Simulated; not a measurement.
**CdS: response to strain**

CdS is deformed so: zz strain of +1 %. What stress and forces result, by LAPW, PAW and all-electron datasets made for the crystal?

Computed with an electronic-structure code (DFT PBE, scalar-relativistic, unless a step's input says otherwise).

## (1) The structure to begin with

Symmetry: F-43m, No. 216, cubic system. Conventional cell: a = 5.886 Å, b = 5.886 Å, c = 5.886 Å, α = 90.00°, β = 90.00°, γ = 90.00°. Around Cd (site symmetry -43m) lie 4 S at 2.55 Å. Around S (site symmetry -43m) lie 4 Cd at 2.55 Å.

Structure file:

```xyz
2
Lattice="0.0000 2.9430 2.9430 2.9430 0.0000 2.9430 2.9430 2.9430 0.0000" Properties=species:S:1:pos:R:3 pbc="T T T"
Cd    0.0000    0.0000    0.0000
S     4.4144    4.4144    4.4144
```

Atoms are numbered in the order of the input: Cd1, S2.

## (2) The deformed structure

Space group F-43m before, I-4m2 after.

## (3) All-electron LAPW

Contents of input.yaml:

```yaml
crystal:
  lattice:
    - [0.0, 2.9429534649, 2.9723829996]
    - [2.9429534649, 0.0, 2.9723829996]
    - [2.9429534649, 2.9429534649, 0.0]
  atoms:
    - { symbol: Cd, position: [0.0, 0.0, 0.0] }
    - { symbol: S, position: [0.75, 0.75, 0.75] }
kpoints:
  mp_grid: { grid: [7, 7, 7] }
  band_path:
    path:
      - [0.0, 0.0, 0.0]
      - [0.5, 0.0, 0.5]
      - [0.75, 0.25, 0.5]
      - [0.5, 0.5, 0.5]
      - [0.0, 0.0, 0.0]
      - [0.5, 0.5, 0.0]
      - [0.6274629938, 0.6274629938, 0.2549259876]
      - [0.3725370062, 0.3725370062, 0.7450740124]
      - [0.0, 0.0, 0.0]
    npoints: 5
scf:
  occupations: { method: fermi_dirac, width: 0.02 }
hamiltonian:
  xc: pbe
  pseudopotentials: { kind: all_electron, lapw: { basis_error: 0.0005 } }
output:
  forces: true
  stress: true
  eigenvalues: true
```

The run is started by

```console
$ dft run input.yaml --threads 1 --pin off --max-ram 3072MiB --backend cpu --events-out ev --progress --plain --runs-dir out
```

The log of the run, shortened:

```text
LAPW: plane waves up to 8.250 Å⁻¹, error target 5.0e-4 eV per atom; small_component_spin mean_spin; S in spheres of 1.114 Å, 14 of its electrons in bands, Dirac shells []; Cd in spheres of 1.443 Å, 20 of its electrons in bands, Dirac shells []
[...]
Pseudopotentials: kind: all_electron
Pseudopotential: Cd, LAPW, valence charge 20, Koelling and Harmon's equation, gaussian nucleus
Pseudopotential: S, LAPW, valence charge 14, Koelling and Harmon's equation, gaussian nucleus
Functional definition: PBE
[...]
Crystal: 2 atoms, lattice volume = 51.487 Å³
Basis set: ecut = 259.3436891012507 eV, 531 PW (Γ), exchange–correlation at level 2
Bands: 21, of which v1, the nominal top of the filled ones, is band 17 counted from 1 (16 counted from 0)
Symmetry: 8 space group operations
Space group: I-4m2 (ITA 119), of the structure as read, at distance tolerance 3.7e-5 Å
k-points: 40 of 343 (time reversal used)
[...]
SCF iter   1: F=—  HF=-163099.979571 eV  |F-HF|=—  |Δ(HF+E_count)|=         —  Δρ=3.74e-2  dr2=1.50e0  ethr=4.40e-3  ⟨swp⟩=2.0  Hψ=5746  notcnv=0
[...]
the basis was enlarged: its passes take 612.5 KiB over the memory plan, 1 of 1 planned eigensolver slots
[...]
SCF iter   7: F=-163099.427134 eV  HF=-163099.427134 eV  |F-HF|=9.52e-9  |Δ(HF+E_count)|=   1.44e-6  Δρ=4.49e-6  dr2=9.60e-9  ethr=1.54e-9  ⟨swp⟩=3.0  Hψ=2553  notcnv=0
[...]
NSCF: frozen V_eff on 41 k-points
SCF converged after 7 iterations
Free energy (F): -163099.427134 eV
[...]
E sigma→0 (E₀):  -163099.427134 eV
Fermi energy:    7.750944 eV
[...]
--- Forces (eV/Å), atoms counted from 1 ---
  atom   1  Cd     0.00000000    -0.00000000     0.00000000
  atom   2  S     -0.00000000    -0.00000000    -0.00000000
[...]
--- Stress (GPa, compression-positive) ---
        0.680701       0.000000       0.000000
        0.000000       0.680701       0.000000
        0.000000       0.000000       0.487372
  P = ⅓ Tr σ = 0.6163 GPa (6.163 kbar)
--- Band table (eV; the first three rows and the last of 40) ---
  k-point 0: bands = ["-197.2034", "-141.9803", "-141.9785", "-141.9785", "-94.0366", "-55.1074", "-55.1074", "-55.1050", "-4.9387", "-0.3961", "-0.3906", "-0.3906", "0.0364", "0.0400", "7.1858", "7.2155", "7.2155", "8.2703", "13.7407", "13.7417", "13.7417"]
[...]
```

It took 16 s on 1 thread of Intel Xeon Platinum 8488C (Sapphire Rapids), shared host; peak memory 0.35 GiB.

In short: pressure 0.62 GPa; gap 1.05 eV, direct at Γ.

## (4) PAW with frozen cores

Contents of input.yaml:

```yaml
crystal:
  lattice:
    - [0.0, 2.9429534649, 2.9723829996]
    - [2.9429534649, 0.0, 2.9723829996]
    - [2.9429534649, 2.9429534649, 0.0]
  atoms:
    - { symbol: Cd, position: [0.0, 0.0, 0.0] }
    - { symbol: S, position: [0.75, 0.75, 0.75] }
kpoints:
  mp_grid: { grid: [7, 7, 7] }
scf:
  occupations: { method: fermi_dirac, width: 0.02 }
hamiltonian:
  xc: pbe
  pseudopotentials: { kind: paw }
output:
  forces: true
  stress: true
  eigenvalues: true
  efg: { contact_densities: true }
```

The run is started by

```console
$ dft run input.yaml --threads 1 --pin off --max-ram 3072MiB --backend cpu --events-out ev --progress --plain --runs-dir out
```

The log of the run:

```text
Cd: output.efg is read without spin–orbit coupling, which moves field gradients at and beside such atoms by some per cent and up to a factor of two; PAW files take it under magnetization.noncollinear and magnetization.spin_orbit
Engine: dft
Pseudopotentials: kind: paw
Pseudopotential: Cd, paw, valence charge 20, recommended cutoff 420 eV (normal)
Pseudopotential: S, paw, valence charge 6, recommended cutoff 420 eV (normal)
[... 1 set-up line as earlier in the session ...]
  parameter kappa = 0.804
  parameter beta = 0.06672455060314922
  exchange = pbe_x(kappa = kappa, mu = beta*pi^2/3)
  correlation = pbe_c(beta = beta)
Crystal: 2 atoms, lattice volume = 51.487 Å³
Basis set: ecut = 420 eV, 965 PW (Γ), exchange–correlation on 60×60×60 points (8 copies of the dense FFT grid, shifted against one another)
Bands: 17, of which v1, the nominal top of the filled ones, is band 13 counted from 1 (12 counted from 0)
[... 2 set-up lines as earlier in the session ...]
k-points: 40 of 343 (time reversal used)
Non-local potential: Cd, projectors of the file, l = 0: 3, l = 1: 2, l = 2: 2, l = 3: 1
Non-local potential: S, projectors of the file, l = 0: 2, l = 1: 2, l = 2: 2
PAW form: soft (Blöchl's): semilocal exchange-correlation on the pseudo side does not see the compensation charge
PAW one-centre angular grid: Cd, 590 points (default); XC on 64 Gauss nodes
PAW one-centre angular grid: S, 110 points (default); XC on 64 Gauss nodes
Initial density: superposition of atomic densities (neutral atoms: chi_scale 0, normalization atom), corrected by the library's trained network
Initial wavefunctions: pseudopotential atomic-orbital guess
Functional: x = pbe(κ = 0.804, μ = 0.2195149727645171), c = pbe(β = 0.06672455060314922)
SCF iter   1: F=—  HF=-9157.826062 eV  |F-HF|=—  |Δ(HF+E_count)|=         —  Δρ=5.78e-4  dr2=2.58e-4  ethr=1.77e-3  ⟨swp⟩=5.9  Hψ=3517  notcnv=0
preconditioner: auto → none  [insulator: Δε(μ)=1.048 eV  Ē_g=12.216 eV  σ=0.020 eV  W_gap=1.00  n_scr=14 (ndim 8)  ℏωp=22.0 eV  f_vac=0.138  D(μ)=0.00/eV (n_scr^D=0)  ε∞_Penn≈4.2]
SCF iter   2: F=—  HF=-9157.826705 eV  |F-HF|=—  |Δ(HF+E_count)|=   6.43e-4  Δρ=3.22e-4  dr2=3.12e-5  ethr=9.94e-7  ⟨swp⟩=2.8  Hψ=1692  notcnv=0
SCF iter   3: F=—  HF=-9157.826727 eV  |F-HF|=—  |Δ(HF+E_count)|=   2.18e-5  Δρ=1.14e-4  dr2=3.10e-6  ethr=1.20e-7  ⟨swp⟩=2.0  Hψ=1018  notcnv=0
SCF iter   4: F=—  HF=-9157.826745 eV  |F-HF|=—  |Δ(HF+E_count)|=   1.80e-5  Δρ=3.53e-5  dr2=2.87e-7  ethr=1.19e-8  ⟨swp⟩=2.0  Hψ=1040  notcnv=0
iter 5 did not close the SCF: its close was put off for the readings that it lacked (scf_convergence_deferred on its scf_iter line)
SCF iter   5: F=-9157.826747 eV  HF=-9157.826747 eV  |F-HF|=4.83e-8  |Δ(HF+E_count)|=   2.24e-6  Δρ=5.54e-6  dr2=1.94e-8  ethr=1.10e-9  ⟨swp⟩=2.0  Hψ=1040  notcnv=0
SCF iter   6: F=-9157.826747 eV  HF=-9157.826747 eV  |F-HF|=1.83e-9  |Δ(HF+E_count)|=   5.83e-8  Δρ=2.31e-6  dr2=2.17e-9  ethr=7.48e-11  ⟨swp⟩=2.0  Hψ=2400  notcnv=0
SCF 1 converged in 6 iterations: F = -9157.826747 eV  dr2 = 2.17e-9
SCF converged after 6 iterations
Free energy (F): -9157.826747 eV
Harris-Foulkes:  -9157.826747 eV  (|F-HF|=1.83e-9)
Internal energy: -9157.826747 eV  (E = F + TS)
E sigma→0 (E₀):  -9157.826747 eV
Fermi energy:    6.943348 eV
--- Per-component energies (eV) ---
  E_band       = -517.557561
  E_kinetic    = 611.097941
  E_local      = -4067.042496  (includes V_loc(G=0)·N_el)
  E_nonlocal   = 62.185872
  E_hartree    = 1865.145424
  E_xc         = -273.526466
  E_vxc        = -308.607373  (∫ρ·V_xc dr)
  E_paw        = -4683.874502  (= ΣΔE_a)
  E_vpaw       = -545.481438  (= ΣTr[D̂ρ^β])
  E_aug_tail   = 0.000016  (compensation charges beyond the density's cutoff)
  E_ewald      = -2671.812537
  E_smearing   = -0.000000  (= −TS)
  E_closure    = 0.000000  (closes the sum)
  Σ components = -9157.826747   (vs F -9157.826747, Δ=0.00e0)
--- Forces (eV/Å), atoms counted from 1 ---
  atom   1  Cd    -0.00000000    -0.00000000    -0.00000000
  atom   2  S      0.00000000    -0.00000000     0.00000000
  max |Σ_I F_I| component: 2.78e-17 eV/Å
--- Stress (GPa, compression-positive) ---
        0.651636       0.000000       0.000000
       -0.000000       0.651636       0.000000
       -0.000000       0.000000       0.457360
  P = ⅓ Tr σ = 0.5869 GPa (5.869 kbar)
--- PAW observables at the nuclei: V_zz in 10²¹ V/m², potentials from the cell's mean, atoms counted from 1 ---
  atom   1  Cd V_zz =    -0.320121   η = 0.0000   by run symmetry: allowed
            electrostatic potential = -7703.661153 V   contact ρ = 1035900.813598 e/Å³
  atom   2  S  V_zz =    +0.196296   η = 0.0000   by run symmetry: allowed
            electrostatic potential = -1633.132174 V   contact ρ = 19766.807985 e/Å³
--- Band table (eV; the first three rows and the last of 40) ---
  k-point 0: bands = ["-94.8358", "-55.9085", "-55.9085", "-55.9058", "-5.7470", "-1.2017", "-1.1961", "-1.1961", "-0.7683", "-0.7649", "6.3783", "6.4079", "6.4079", "7.4627", "12.9291", "12.9301", "12.9301"]
  k-point 1: bands = ["-94.8358", "-55.9085", "-55.9085", "-55.9059", "-5.6731", "-1.1741", "-1.1700", "-1.1286", "-0.7687", "-0.7662", "5.2010", "6.2419", "6.2654", "8.4399", "12.6145", "13.1610", "13.1711"]
  k-point 2: bands = ["-94.8358", "-55.9087", "-55.9085", "-55.9060", "-5.5063", "-1.1239", "-1.1191", "-0.8827", "-0.7588", "-0.7582", "3.6120", "5.9377", "5.9693", "9.2153", "12.7667", "13.4267", "13.4714"]
  k-point 39: bands = ["-94.8358", "-55.9087", "-55.9087", "-55.9063", "-5.2363", "-0.9952", "-0.9005", "-0.8789", "-0.7042", "-0.3070", "2.5964", "4.3476", "4.7855", "10.3770", "11.1272", "15.1065", "16.1457"]
```

Wall time 3.2 s (1 thread of Intel Xeon Platinum 8488C (Sapphire Rapids), shared host); peak memory 0.42 GiB.

This run gives: pressure 0.59 GPa; gap on the k mesh 1.05 eV (an odd mesh misses the zone boundary); Vzz Cd1 -0.32 (η = 0.00), S2 0.20 (η = 0.00) (10²¹ V/m²).

## (5) Datasets made for this crystal

input.yaml, as its differences from that of step 4:

```diff
@@ -14,3 +14,3 @@
   xc: pbe
-  pseudopotentials: { kind: paw }
+  pseudopotentials: { kind: all_electron, datasets: crystal }
 output:
```

The run is started by

```console
$ dft run input.yaml --threads 1 --pin off --max-ram 3072MiB --backend cpu --events-out ev --progress --plain --runs-dir out
```

The log of the run, shortened:

```text
[...]
Cd: output.efg is read without spin–orbit coupling, which moves field gradients at and beside such atoms by some per cent and up to a factor of two; PAW files take it under magnetization.noncollinear and magnetization.spin_orbit
[...]
[... 1 set-up line as earlier in the session ...]
Pseudopotential: Cd, paw, valence charge 20, recommended cutoff 240 eV (normal), Koelling and Harmon's equation, gaussian nucleus
Pseudopotential: S, paw, valence charge 6, recommended cutoff 240 eV (normal), Koelling and Harmon's equation, gaussian nucleus
[... 1 set-up line as earlier in the session ...]
[...]
Crystal: 2 atoms, lattice volume = 51.487 Å³
Basis set: ecut = 240 eV, 411 PW (Γ), exchange–correlation on 48×48×48 points (8 copies of the dense FFT grid, shifted against one another)
Bands: 13, of which v1, the nominal top of the filled ones, is band 9 counted from 1 (8 counted from 0)
[... 1 set-up line as earlier in the session ...]
[...]
  atom   1  Cd    -0.00000000     0.00000000     0.00000000
  atom   2  S      0.00000000     0.00000000    -0.00000000
[...]
--- Stress (GPa, compression-positive) ---
        0.678876       0.000000       0.000000
        0.000000       0.678876       0.000000
        0.000000       0.000000       0.485305
  P = ⅓ Tr σ = 0.6144 GPa (6.144 kbar)
  It holds what live shells' own plane waves past their cutoff add
--- PAW observables at the nuclei: V_zz in 10²¹ V/m², potentials from the cell's mean, atoms counted from 1 ---
  atom   1  Cd V_zz =    -0.320943   η = 0.0000   by run symmetry: allowed
            electrostatic potential = -7703.557786 V   contact ρ = 1035881.236612 e/Å³
  atom   2  S  V_zz =    +0.195979   η = 0.0000   by run symmetry: allowed
            electrostatic potential = -1633.031158 V   contact ρ = 19784.901878 e/Å³
--- Band table (eV; the first three rows and the last of 40) ---
  k-point 0: bands = ["-4.9386", "-0.3960", "-0.3905", "-0.3905", "0.0365", "0.0401", "7.1859", "7.2155", "7.2155", "8.2705", "13.7407"]
[...]
```

Wall time 7.3 s (1 thread of Intel Xeon Platinum 8488C (Sapphire Rapids), shared host); peak memory 0.56 GiB.

Read from it: pressure 0.61 GPa; gap on the k mesh 1.05 eV (an odd mesh misses the zone boundary); Vzz Cd1 -0.32 (η = 0.00), S2 0.20 (η = 0.00) (10²¹ V/m²).

## (6) Side by side

Stress (GPa, compression positive):

| method | xx | yy | zz | yz | xz | xy |
| --- | --- | --- | --- | --- | --- | --- |
| LAPW | 0.68 | 0.68 | 0.49 | 0.00 | 0.00 | 0.00 |
| PAW | 0.65 | 0.65 | 0.46 | 0.00 | 0.00 | 0.00 |
| crystal datasets | 0.68 | 0.68 | 0.49 | 0.00 | 0.00 | 0.00 |

```
          method  pressure (GPa)  gap on the k mesh (eV)  Vzz Cd1 (10²¹ V/m²)  Vzz S2 (10²¹ V/m²)  SCF cycles, all passes
            LAPW            0.62                    1.05                    –                   –                       7
             PAW            0.59                    1.05                -0.32                0.20                       6
crystal datasets            0.61                    1.05                -0.32                0.20                       8
```

## (7) Outcome

| quantity | value |
| --- | --- |
| pressure | LAPW 0.62, PAW 0.59, crystal datasets 0.61 GPa |
| largest shear or deviatoric stress (LAPW) | 0.13 GPa |

**Reading.** The largest part of the stress beyond the pressure is 0.13 GPa in size, in the zz component; the atoms are carried along and not relaxed. No run of the undeformed cell stands beside it, so the pressure holds what the given cell had before the change. PAW: stress within 0.03 GPa of LAPW. Crystal datasets: stress within 0.01 GPa of LAPW.
